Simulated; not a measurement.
# LuSe: response to strain, displacements and fields, part 2 of 2

Aim: for LuSe, find the equilibrium cell, relax to small forces and stress, compute the phonons at Γ and, if it has a gap, its response to an electric field and get the elastic tensor.

DFT LDA, scalar-relativistic, plane waves, PAW. The steps go on from the part before.

## Step 4: A stricter relaxation, with the smearing for a metal

Response functions are second derivatives at a minimum, so forces and stress are first brought close to zero on the mesh and occupations that the response runs use.

input.yaml reads:

```yaml
crystal:
  lattice:
    - [0.0, 2.7473152461, 2.7473152461]
    - [2.7473152461, 0.0, 2.7473152461]
    - [2.7473152461, 2.7473152461, 0.0]
  atoms:
    - { symbol: Lu, position: [0.0, 0.0, 0.0] }
    - { symbol: Se, position: [0.5, 0.5, 0.5] }
basis:
  ecutwfc: 420
kpoints:
  mp_grid: { grid: [14, 14, 14] }
hamiltonian:
  xc: lda
scf:
  occupations: { method: fermi_dirac, width: 0.15 }
output:
  forces: true
  stress: true
  eigenvalues: true
relax:
  adjacent_minimum: "off"
  f_tol: 0.001
  max_steps: 60
  cell: { stress_tol: 0.01 }
```

The run is started by

```sh
$ dft run input.yaml --threads 1 --pin off --max-ram 2560MiB --backend cpu --events-out ev --progress --plain --runs-dir out
```

Standard output, shortened:

```text
Warning: RAYON_NUM_THREADS=1 ignored (pool sized by the plan → 1); use --threads N
band count auto-derived: 26 (N_el = 41.0; filled up to band 21; 25 by the electrons, moments and atoms)
[...]
Pseudopotentials: kind: paw
Pseudopotential: Lu, paw, valence charge 25, recommended cutoff 420 eV (normal), Lu.paw
Pseudopotential: Se, paw, valence charge 16, recommended cutoff 420 eV (normal), Se.paw
Functional definition: SPW92
[...]
Crystal: 2 atoms, lattice volume = 41.472 Å³
Basis set: ecut = 420 eV, 869 PW (Γ)
Bands: 26, of which v1, the nominal top of the filled ones, is band 21 counted from 1 (20 counted from 0)
Symmetry: 48 space group operations
Space group: Fm-3m (ITA 225), of the structure as read, at distance tolerance 3.5e-5 Å
k-points: 104 of 2744
[...]
--- Forces (eV/Å), atoms counted from 1 ---
  atom   1  Lu     0.00000000    -0.00000000     0.00000000
  atom   2  Se    -0.00000000     0.00000000     0.00000000
[...]
--- Stress (GPa, compression-positive) ---
       -0.000169      -0.000000      -0.000000
       -0.000000      -0.000169       0.000000
       -0.000000       0.000000      -0.000169
  P = ⅓ Tr σ = -0.0002 GPa (-0.002 kbar)
--- Band table (eV; the first three rows and the last of 104) ---
[...]
--- Relaxed structure (3 steps of the walk, 2 accepted, 1 SCFs on fresh bases) ---
  F+E_penalty+E_count = -19879.64056827 eV   max|allowed force component| = 1.157e-29 eV/Å   (the final SCF, on the basis selected at the relaxed cell)
  cell:  # Å, volume = 41.5228 Å³
    - [0.0, 2.7484364305158935, 2.7484364305158935]
    - [2.7484364305158935, 3.057223219737354e-34, 2.7484364305158935]
    - [2.7484364305158935, 2.7484364305158935, 3.057223219737354e-34]
  atoms:
    - { symbol: Lu, position: [-7.969703708432119e-48, 6.641419757026766e-48, 1.328283951405353e-47] }
    - { symbol: Se, position: [0.49999999999999994, 0.49999999999999994, 0.49999999999999994] }
```

Run time: 38 s. Hardware: 1 thread of an Arm CPU, shared host; peak memory 0.41 GiB.

Relaxation path:

```csv
step,E - E(step 1) (eV/cell),largest force component (eV/Å),pressure (GPa),volume (Å³)
1,0.0000,0.0000,0.12,41.47
2,0.0000,0.0000,-0.13,41.58
3,0.0000,0.0000,0.00,41.52
4,0.0000,0.0000,0.00,41.52
```

Step 1 is the start. Step 4 repeats the geometry before it on a plane-wave basis chosen anew for that cell, so its energy need not be comparable with the rows above. Step 2 was tried and not accepted.

Lengths and angles in the start's conventional setting:

|  | before | after | change |
| --- | --- | --- | --- |
| a (Å) | 5.495 | 5.497 | 0.0 % |
| b (Å) | 5.495 | 5.497 | 0.0 % |
| c (Å) | 5.495 | 5.497 | 0.0 % |
| volume (Å³/atom) | 20.74 | 20.76 | +0.1 % |
| shortest distance (Å) | 2.747 | 2.748 | 0.0 % |
| space group (0.01 Å) | Fm-3m | Fm-3m | same |

The run keeps the 48 symmetry operations of the start, so it could not have lowered the symmetry.

## Step 5: Zone-centre modes

input.yaml reads:

```yaml
crystal:
  lattice:
    - [0.0, 2.7484364305, 2.7484364305]
    - [2.7484364305, 0.0, 2.7484364305]
    - [2.7484364305, 2.7484364305, 0.0]
  atoms:
    - { symbol: Lu, position: [0.0, 0.0, 0.0] }
    - { symbol: Se, position: [0.5, 0.5, 0.5] }
basis:
  ecutwfc: 420
kpoints:
  mp_grid: { grid: [14, 14, 14] }
hamiltonian:
  xc: lda
scf:
  occupations: { method: fermi_dirac, width: 0.15 }
output:
  eigenvalues: true
phonons:
  method: dfpt
  eigenvectors: true
```

The run is started by

```sh
$ dft run input.yaml --threads 1 --pin off --max-ram 2560MiB --backend cpu --events-out ev --progress --plain --runs-dir out
```

Standard output, shortened:

```text
Warning: RAYON_NUM_THREADS=1 ignored (pool sized by the plan → 1); use --threads N
band count auto-derived: 26 (N_el = 41.0; filled up to band 21; 25 by the electrons, moments and atoms)
[...]
[... 4 set-up lines as earlier in the session ...]
[...]
Crystal: 2 atoms, lattice volume = 41.523 Å³
Basis set: ecut = 420 eV, 869 PW (Γ), exchange–correlation on 54×54×54 points (8 copies of the dense FFT grid, shifted against one another)
Bands: 26, of which v1, the nominal top of the filled ones, is band 21 counted from 1 (20 counted from 0)
[... 1 set-up line as earlier in the session ...]
k-points: 244 of 2744 (irreducible under 8 space group operations, time reversal used)
[...]
SCF iter  12: F=-19879.640569 eV  HF=-19879.640569 eV  |F-HF|=3.64e-12  |Δ(HF+E_count)|=  3.64e-12  Δρ=3.56e-8  dr2=5.32e-13  ethr=1.00e-12  ⟨swp⟩=7.4  Hψ=39231  notcnv=0
[...]
SCF converged after 12 iterations
Free energy (F): -19879.640569 eV
[...]
E sigma→0 (E₀):  -19879.608100 eV
Entropy (-TS):   -0.064937 eV (-32.469 meV/atom)
Fermi energy:    16.608337 eV
[...]
--- Band table (eV; the first three rows and the last of 244) ---
[...]
--- Phonons (Γ-DFPT): 2 representative perturbations + reference, on 244 of 2744 k-points (Σ response iterations 7) ---
  k mesh reduced under 8 symmetry operations, with k and −k counted as one. Each operation leaves every solved perturbation unchanged. A smaller set is not used because it would not reduce the number of displacements times k-points to solve
  ASR residual: 9.153e-4 → 0.000e0 eV/Å²; symmetrization residual: 1.905e-6 eV/Å²
  ASR residual per site (eV/Å²): 9.15e-4 1.15e-4
  Γ frequencies (cm⁻¹): 0.00 0.00 0.00 196.98 196.98 196.98
  non-analytic LO–TO correction: not included (Born effective charges unavailable; polar crystals: no LO–TO splitting at Γ)
```

Run time: 1.8 min. Hardware: 1 thread of an Arm CPU, shared host; peak memory 1 GiB.

The optical modes at Γ, the three translations left out (i: imaginary):

```
cm⁻¹  modes
 197      3
```

Displacements in the lowest optical mode (197 cm⁻¹), eigenvector over the root of the mass, scaled so that the longest move is 1. It is one member of a degenerate level, so its direction within the level is arbitrary.

```
atom     x     y      z
 Lu1  0.00  0.00   0.45
 Se2  0.00  0.00  -1.00
```

## Step 6: Strained cells: the elastic tensor

input.yaml, as its differences from that of step 5:

```diff
@@ -17,5 +17,7 @@
 output:
+  forces: true
+  stress: true
   eigenvalues: true
-phonons:
-  method: dfpt
-  eigenvectors: true
+elastic:
+  mode: relaxed_ion
+  amplitude: 0.005
```

The run is started by

```sh
$ dft run input.yaml --threads 1 --pin off --max-ram 2560MiB --backend cpu --events-out ev --progress --plain --runs-dir out
```

Standard output:

```text
Warning: RAYON_NUM_THREADS=1 ignored (pool sized by the plan → 1); use --threads N
band count auto-derived: 26 (N_el = 41.0; filled up to band 21; 25 by the electrons, moments and atoms)
[... 7 set-up lines as earlier in the session ...]
Crystal: 2 atoms, lattice volume = 41.523 Å³
Basis set: ecut = 420 eV, 869 PW (Γ)
Bands: 26, of which v1, the nominal top of the filled ones, is band 21 counted from 1 (20 counted from 0)
[... 2 set-up lines as earlier in the session ...]
k-points: 104 of 2744
[... 10 set-up lines as earlier in the session ...]
SCF iter   1: F=—  HF=-19879.644928 eV  |F-HF|=—  |Δ(HF+E_count)|=         —  Δρ=4.58e-3  dr2=4.53e-3  ethr=1.77e-3  ⟨swp⟩=7.0  Hψ=29677  notcnv=0  defer=46
automatic band count: the SCF goes on with 31 bands, as 26 were too few: the levels above may hold too much charge
preconditioner: auto → Kerker (q_TF=auto, 2.723 Å⁻¹)  [metal: Δε(μ)=0.039 eV  Ē_g=17.416 eV  σ=0.150 eV  W_gap=0.06  n_scr=14 (ndim 8)  ℏωp=31.0 eV  f_vac=0.000  D(μ)=0.89/eV (n_scr^D=0)]
SCF iter   2: F=—  HF=-19879.641319 eV  |F-HF|=—  |Δ(HF+E_count)|=   3.61e-3  Δρ=2.97e-3  dr2=2.00e-3  ethr=1.10e-5  ⟨swp⟩=3.1  Hψ=7670  notcnv=0  defer=50
SCF iter   3: F=—  HF=-19879.640974 eV  |F-HF|=—  |Δ(HF+E_count)|=   3.44e-4  Δρ=1.79e-3  dr2=1.03e-3  ethr=4.88e-6  ⟨swp⟩=2.6  Hψ=5404  notcnv=0  defer=50
SCF iter   4: F=—  HF=-19879.640595 eV  |F-HF|=—  |Δ(HF+E_count)|=   3.79e-4  Δρ=4.32e-4  dr2=1.07e-4  ethr=2.51e-6  ⟨swp⟩=2.3  Hψ=4572  notcnv=0  defer=50
SCF iter   5: F=—  HF=-19879.640568 eV  |F-HF|=—  |Δ(HF+E_count)|=   2.75e-5  Δρ=1.65e-4  dr2=8.63e-6  ethr=2.61e-7  ⟨swp⟩=2.2  Hψ=5055  notcnv=0  defer=50
SCF iter   6: F=—  HF=-19879.640570 eV  |F-HF|=—  |Δ(HF+E_count)|=   2.40e-6  Δρ=4.83e-5  dr2=1.04e-6  ethr=2.10e-8  ⟨swp⟩=2.1  Hψ=5206  notcnv=0  defer=50
SCF iter   7: F=—  HF=-19879.640568 eV  |F-HF|=—  |Δ(HF+E_count)|=   1.76e-6  Δρ=2.31e-5  dr2=1.45e-7  ethr=2.53e-9  ⟨swp⟩=3.4  Hψ=6802  notcnv=0  defer=50
SCF iter   8: F=—  HF=-19879.640568 eV  |F-HF|=—  |Δ(HF+E_count)|=   7.83e-8  Δρ=5.59e-6  dr2=1.44e-8  ethr=3.54e-10  ⟨swp⟩=2.7  Hψ=5524  notcnv=0  defer=50
SCF iter   9: F=—  HF=-19879.640568 eV  |F-HF|=—  |Δ(HF+E_count)|=   6.02e-9  Δρ=2.52e-6  dr2=2.19e-9  ethr=3.51e-11  ⟨swp⟩=3.2  Hψ=6999  notcnv=0  defer=50
SCF iter  10: F=—  HF=-19879.640568 eV  |F-HF|=—  |Δ(HF+E_count)|=  7.09e-10  Δρ=5.99e-7  dr2=8.24e-11  ethr=5.34e-12  ⟨swp⟩=2.1  Hψ=5329  notcnv=0  defer=50
[... 3 lines left out ...]
SCF 1 converged in 13 iterations: F = -19879.640568 eV  dr2 = 5.82e-15
Crystal: 2 atoms, lattice volume = 41.108 Å³
Basis set: ecut = 420 eV, 845 PW (Γ)
Bands: 31, of which v1, the nominal top of the filled ones, is band 21 counted from 1 (20 counted from 0)
Symmetry: 16 space group operations
k-points: 244 of 2744
[... 2 set-up lines as earlier in the session ...]
[... 2 lines left out ...]
preconditioner: auto → Kerker (q_TF=auto, 2.727 Å⁻¹)  [metal: Δε(μ)=0.021 eV  Ē_g=17.437 eV  σ=0.150 eV  W_gap=0.04  n_scr=14 (ndim 8)  ℏωp=31.2 eV  f_vac=0.000  D(μ)=0.88/eV (n_scr^D=0)]
[... 11 lines left out ...]
SCF 2 converged in 12 iterations: F = -19879.637072 eV  dr2 = 2.64e-14
Crystal: 2 atoms, lattice volume = 41.938 Å³
[... 2 lines left out ...]
preconditioner: auto → Kerker (q_TF=auto, 2.718 Å⁻¹)  [metal: Δε(μ)=0.016 eV  Ē_g=17.321 eV  σ=0.150 eV  W_gap=0.03  n_scr=14 (ndim 8)  ℏωp=30.9 eV  f_vac=0.000  D(μ)=0.90/eV (n_scr^D=0)]
[... 9 lines left out ...]
SCF 3 converged in 10 iterations: F = -19879.637358 eV  dr2 = 6.14e-14
Crystal: 2 atoms, lattice volume = 41.730 Å³
[... 1 line left out ...]
preconditioner: auto → Kerker (q_TF=auto, 2.720 Å⁻¹)  [metal: Δε(μ)=0.012 eV  Ē_g=17.348 eV  σ=0.150 eV  W_gap=0.02  n_scr=14 (ndim 8)  ℏωp=31.0 eV  f_vac=0.000  D(μ)=0.89/eV (n_scr^D=0)]
[... 5 lines left out ...]
SCF 4 converged in 6 iterations: F = -19879.639748 eV  dr2 = 7.22e-14
Crystal: 2 atoms, lattice volume = 41.315 Å³
Basis set: ecut = 420 eV, 853 PW (Γ)
[... 1 line left out ...]
preconditioner: auto → Kerker (q_TF=auto, 2.725 Å⁻¹)  [metal: Δε(μ)=0.014 eV  Ē_g=17.402 eV  σ=0.150 eV  W_gap=0.02  n_scr=14 (ndim 8)  ℏωp=31.1 eV  f_vac=0.000  D(μ)=0.88/eV (n_scr^D=0)]
[... 5 lines left out ...]
SCF 5 converged in 6 iterations: F = -19879.639712 eV  dr2 = 4.57e-15
Crystal: 2 atoms, lattice volume = 41.522 Å³
Basis set: ecut = 420 eV, 861 PW (Γ)
Symmetry: 8 space group operations
k-points: 428 of 2744
[... 2 lines left out ...]
preconditioner: auto → Kerker (q_TF=auto, 2.723 Å⁻¹)  [metal: Δε(μ)=0.011 eV  Ē_g=17.375 eV  σ=0.150 eV  W_gap=0.02  n_scr=14 (ndim 8)  ℏωp=31.0 eV  f_vac=0.000  D(μ)=0.89/eV (n_scr^D=0)]
[... 10 lines left out ...]
SCF 6 converged in 11 iterations: F = -19879.640400 eV  dr2 = 9.43e-15
[... 2 lines left out ...]
preconditioner: auto → Kerker (q_TF=auto, 2.723 Å⁻¹)  [metal: Δε(μ)=0.012 eV  Ē_g=17.375 eV  σ=0.150 eV  W_gap=0.02  n_scr=14 (ndim 8)  ℏωp=31.0 eV  f_vac=0.000  D(μ)=0.89/eV (n_scr^D=0)]
[... 8 lines left out ...]
SCF 7 converged in 9 iterations: F = -19879.640400 eV  dr2 = 2.89e-15
SCF iter   1: F=—  HF=-19879.640524 eV  |F-HF|=—  |Δ(HF+E_count)|=         —  Δρ=6.44e-5  dr2=3.54e-8  ethr=1.00e-12  ⟨swp⟩=12.9  Hψ=102503  notcnv=0  defer=403
SCF iter   2: F=—  HF=-19879.640525 eV  |F-HF|=—  |Δ(HF+E_count)|=   7.65e-7  Δρ=3.27e-5  dr2=9.14e-9  ethr=1.00e-12  ⟨swp⟩=1.0  Hψ=16725  notcnv=0  defer=403
SCF iter   3: F=—  HF=-19879.640525 eV  |F-HF|=—  |Δ(HF+E_count)|=   2.67e-7  Δρ=1.87e-7  dr2=9.61e-12  ethr=1.00e-12  ⟨swp⟩=2.0  Hψ=15832  notcnv=0  defer=403
SCF iter   4: F=—  HF=-19879.640525 eV  |F-HF|=—  |Δ(HF+E_count)|=  2.55e-11  Δρ=2.04e-8  dr2=1.50e-13  ethr=2.34e-14 (applied; sched 1.00e-12)  ⟨swp⟩=3.2  Hψ=27618  notcnv=0  defer=727
SCF iter   5: F=-19879.640525 eV  HF=-19879.640525 eV  |F-HF|=3.64e-12  |Δ(HF+E_count)|=  3.64e-12  Δρ=1.06e-8  dr2=4.96e-14  ethr=1.00e-12  ⟨swp⟩=6.4  Hψ=59313  notcnv=0
SCF 8 converged in 5 iterations: F = -19879.640525 eV  dr2 = 4.96e-14
SCF iter   1: F=—  HF=-19879.640524 eV  |F-HF|=—  |Δ(HF+E_count)|=         —  Δρ=6.44e-5  dr2=3.54e-8  ethr=1.00e-12  ⟨swp⟩=13.2  Hψ=111716  notcnv=0  defer=420
SCF iter   2: F=—  HF=-19879.640525 eV  |F-HF|=—  |Δ(HF+E_count)|=   7.65e-7  Δρ=3.27e-5  dr2=9.14e-9  ethr=1.00e-12  ⟨swp⟩=1.2  Hψ=16871  notcnv=0  defer=420
SCF iter   3: F=—  HF=-19879.640525 eV  |F-HF|=—  |Δ(HF+E_count)|=   2.67e-7  Δρ=1.99e-7  dr2=1.09e-11  ethr=1.00e-12  ⟨swp⟩=2.1  Hψ=16185  notcnv=0  defer=420
SCF iter   4: F=—  HF=-19879.640525 eV  |F-HF|=—  |Δ(HF+E_count)|=  3.27e-11  Δρ=2.04e-8  dr2=1.52e-13  ethr=2.66e-14 (applied; sched 1.00e-12)  ⟨swp⟩=3.3  Hψ=28191  notcnv=0  defer=728
SCF iter   5: F=-19879.640525 eV  HF=-19879.640525 eV  |F-HF|=7.28e-12  |Δ(HF+E_count)|=  3.64e-12  Δρ=1.02e-8  dr2=4.71e-14  ethr=1.00e-12  ⟨swp⟩=6.4  Hψ=59550  notcnv=0
SCF 9 converged in 5 iterations: F = -19879.640525 eV  dr2 = 4.71e-14
SCF converged after 13 iterations
Free energy (F): -19879.640568 eV
Harris-Foulkes:  -19879.640568 eV  (|F-HF|=0.00e0)
Internal energy: -19879.575631 eV  (E = F + TS)
E sigma→0 (E₀):  -19879.608100 eV
Entropy (-TS):   -0.064937 eV (-32.469 meV/atom)
Fermi energy:    16.608337 eV
--- Per-component energies (eV) ---
  E_band       = -243.099285
  E_kinetic    = 545.915474
  E_local      = -8432.600775  (includes V_loc(G=0)·N_el)
  E_nonlocal   = -2.284759
  E_hartree    = 3724.283766
  E_xc         = -323.749410
  E_vxc        = -361.340772  (∫ρ·V_xc dr)
  E_paw        = -8963.165648  (= ΣΔE_a)
  E_vpaw       = 558.644593  (= ΣTr[D̂ρ^β])
  E_aug_tail   = -0.000578  (compensation charges beyond the density's cutoff)
  E_ewald      = -6432.509698
  E_core_change = 4.535997  (= ΣΔE_core)
  E_smearing   = -0.064937  (= −TS)
  E_closure    = -0.000000  (closes the sum)
  Σ components = -19879.640568   (vs F -19879.640568, Δ=0.00e0)
--- Forces (eV/Å), atoms counted from 1 ---
  atom   1  Lu    -0.00000000     0.00000000     0.00000000
  atom   2  Se    -0.00000000     0.00000000     0.00000000
  max |Σ_I F_I| component: 5.13e-30 eV/Å
--- Stress (GPa, compression-positive) ---
       -0.000168      -0.000000       0.000000
       -0.000000      -0.000168       0.000000
       -0.000000      -0.000000      -0.000168
  P = ⅓ Tr σ = -0.0002 GPa (-0.002 kbar)
--- Band table (eV; the first three rows and the last of 104) ---
  k-point 0: bands = ["-40.5641", "-32.8426", "-32.8426", "-32.8276", "-32.8276", "-32.8276", "-11.2589", "-11.2589", "-11.2589", "0.5706", "10.4237", "10.4237", "10.4237", "10.5775", "10.6251", "10.6251", "10.6251", "13.7893", "13.7893", "13.7893", "16.3282", "16.3282", "16.3282", "17.1645", "17.2898", "17.2898", "23.3138", "30.4609", "30.4609", "30.4609", "30.8887"]
  k-point 1: bands = ["-40.5637", "-32.8426", "-32.8426", "-32.8276", "-32.8276", "-32.8276", "-11.2711", "-11.2597", "-11.2597", "0.6303", "10.4116", "10.4273", "10.4273", "10.5788", "10.6226", "10.6226", "10.6252", "13.3033", "13.5661", "13.5661", "16.4256", "16.4526", "16.4526", "17.5881", "17.5881", "17.6169", "23.5631", "29.0657", "29.7254", "29.7254", "31.2170"]
  k-point 2: bands = ["-40.5629", "-32.8426", "-32.8426", "-32.8276", "-32.8275", "-32.8275", "-11.3049", "-11.2618", "-11.2618", "0.8021", "10.3665", "10.4385", "10.4385", "10.5824", "10.6159", "10.6159", "10.6255", "12.3606", "13.0773", "13.0773", "16.5213", "16.7581", "16.7581", "18.3610", "18.3610", "18.6792", "24.2286", "27.4593", "28.5263", "28.5263", "31.3061"]
  k-point 103: bands = ["-40.5558", "-32.8425", "-32.8418", "-32.8275", "-32.8273", "-32.8269", "-11.3978", "-11.3738", "-11.3401", "1.7568", "10.3357", "10.4836", "10.5052", "10.5891", "10.5914", "10.6046", "10.6235", "10.9319", "11.1672", "11.2640", "16.9853", "18.3078", "18.4161", "20.3217", "20.5139", "23.2618", "25.0778", "25.4599", "25.7394", "29.1971", "29.3500"]
--- Elastic constants: 2 strain directions × 4 members + reference (group order 48) ---
  dense FFT box of the reference and of every strained cell: 27×27×27
  strains applied: 11, 23; error gains: componentwise 1.00 (the most a stress slope's error grows in a printed constant), spectral 1.73 (1 for all six strains in a standard setting)
  C = ∂σ_k/∂η_j (tension-positive GPa; Voigt order 11 22 33 23 13 12):
       258.450     20.977     20.977      0.000     -0.000     -0.000
        20.977    258.450     20.977     -0.000      0.000     -0.000
        20.977     20.977    258.450      0.000      0.000      0.000
        -0.000      0.000      0.000     12.776     -0.000     -0.000
        -0.000      0.000      0.000      0.000     12.776     -0.000
        -0.000      0.000     -0.000      0.000     -0.000     12.776
  reference stress σ⁰ (GPa):      0.000      0.000      0.000      0.000      0.000      0.000
  C* (energy form; C + prestress term) asymmetry max|C*_kj − C*_jk| = 1.066e-14 GPa — a small one proves nothing (zero by symmetry where the batch's group is 432, −43m or m−3m); a large one is finite-difference/SCF noise where every solve meets its electron count
  moduli (Voigt/Reuss/Hill, GPa): K = 100.13/100.13/100.13   G = 55.16/19.87/37.51   E = 100.05   ν = 0.333
  mechanically stable: yes (min eigenvalue of sym C = 12.78 GPa)
  strain η (Voigt 11):  stress-route row diagonal C_11 = 258.45 GPa, energy-path curvature d²(F+E_count+ΔE)/dδ²/Ω₀ = 258.65 GPa
    cells at ±δ against ±2δ: C11 258.54 and 258.83 GPa, apart by 0.11 % of the column's largest entry
         δ    σ_11 (GPa)             F (eV)   n_scf  n_hpsi   n_pw
    -1.000e-2      -2.7530      -19879.6370716      12  217058    845   relax 0 steps, max|allowed force component| 2.01e-29 eV/Å
    -5.000e-3      -1.3337      -19879.6397121       6  168006    853   relax 0 steps, max|allowed force component| 9.07e-30 eV/Å
     5.000e-3       1.2517      -19879.6397485       6  175712    869   relax 0 steps, max|allowed force component| 2.96e-30 eV/Å
     1.000e-2       2.4235      -19879.6373576      10  183325    869   relax 0 steps, max|allowed force component| 8.14e-31 eV/Å
  strain η (Voigt 23):  stress-route row diagonal C_44 = 12.78 GPa, energy-path curvature d²(F+E_count+ΔE)/dδ²/Ω₀ = 12.81 GPa
    cells at ±δ against ±2δ: C44 12.79 and 12.82 GPa, apart by 0.28 % of the column's largest entry
         δ    σ_23 (GPa)             F (eV)   n_scf  n_hpsi   n_pw
    -1.000e-2      -0.1282      -19879.6404004      11  358818    861   relax 0 steps, max|allowed force component| 6.31e-30 eV/Å
    -5.000e-3      -0.0639      -19879.6405250       5  242793    869   relax 0 steps, max|allowed force component| 1.54e-29 eV/Å
     5.000e-3       0.0639      -19879.6405250       5  232267    869   relax 0 steps, max|allowed force component| 6.31e-30 eV/Å
     1.000e-2       0.1282      -19879.6404004       9  294304    861   relax 0 steps, max|allowed force component| 3.16e-30 eV/Å
```

It took 3.7 min on 1 thread of an Arm CPU, shared host; peak memory 0.69 GiB.

What follows for a polycrystal (Hill averages; density 10.155 g/cm³):

| quantity | value |
| --- | --- |
| bulk modulus B | 100.1 GPa |
| shear modulus G | 37.5 GPa |
| B/G | 2.67 |
| universal anisotropy index | 8.88 |
| sound speeds v_l, v_t | 3845, 1922 m/s |
| Debye temperature Θ | 234 K |

Young's modulus by Cartesian direction:

```
direction  E (GPa)
(1, 0, 0)      255
(0, 1, 0)      255
(0, 0, 1)      255
(1, 1, 0)       47
(1, 0, 1)       47
(0, 1, 1)       47
(1, 1, 1)       37
```

## Step 7: Summary of results

The summary covers parts 1 to 2. Changes of volume or cell count from the first structure of part 1.

| quantity | value |
| --- | --- |
| relaxed cell (conventional) | a = 5.497 Å, b = 5.497 Å, c = 5.497 Å, α = 90.00°, β = 90.00°, γ = 90.00° |
| space group (0.01 Å) | Fm-3m (No. 225) |
| volume | 20.76 Å³/atom |
| optical modes at Γ | 197 cm⁻¹ |
| C11, C12, C44 (relaxed-ion) | 258, 21, 13 GPa |
| B, G, E (Hill) (relaxed-ion) | 100, 38, 100 GPa |
| Poisson ratio (relaxed-ion) | 0.33 |
| Debye temperature | 234 K |

**Reading.** The relaxed volume is 4.2 % smaller than at the start. LDA usually gives cells that are too small. All optical modes at Γ are real, so no distortion that keeps the cell lowers the energy to second order; that says nothing of other wave vectors. It is stable against strain: the least eigenvalue of C is 13 GPa. B/G = 2.67 lies over 1.75, which by Pugh's rule of thumb suggests ductile behaviour; Young's modulus ranges from about 37 to 255 GPa with direction. Spin-orbit coupling is left out for Lu. The final runs have no spin polarisation, so no magnetic state was tried and one may lie lower. For a metal these values are sensitive to the k mesh.
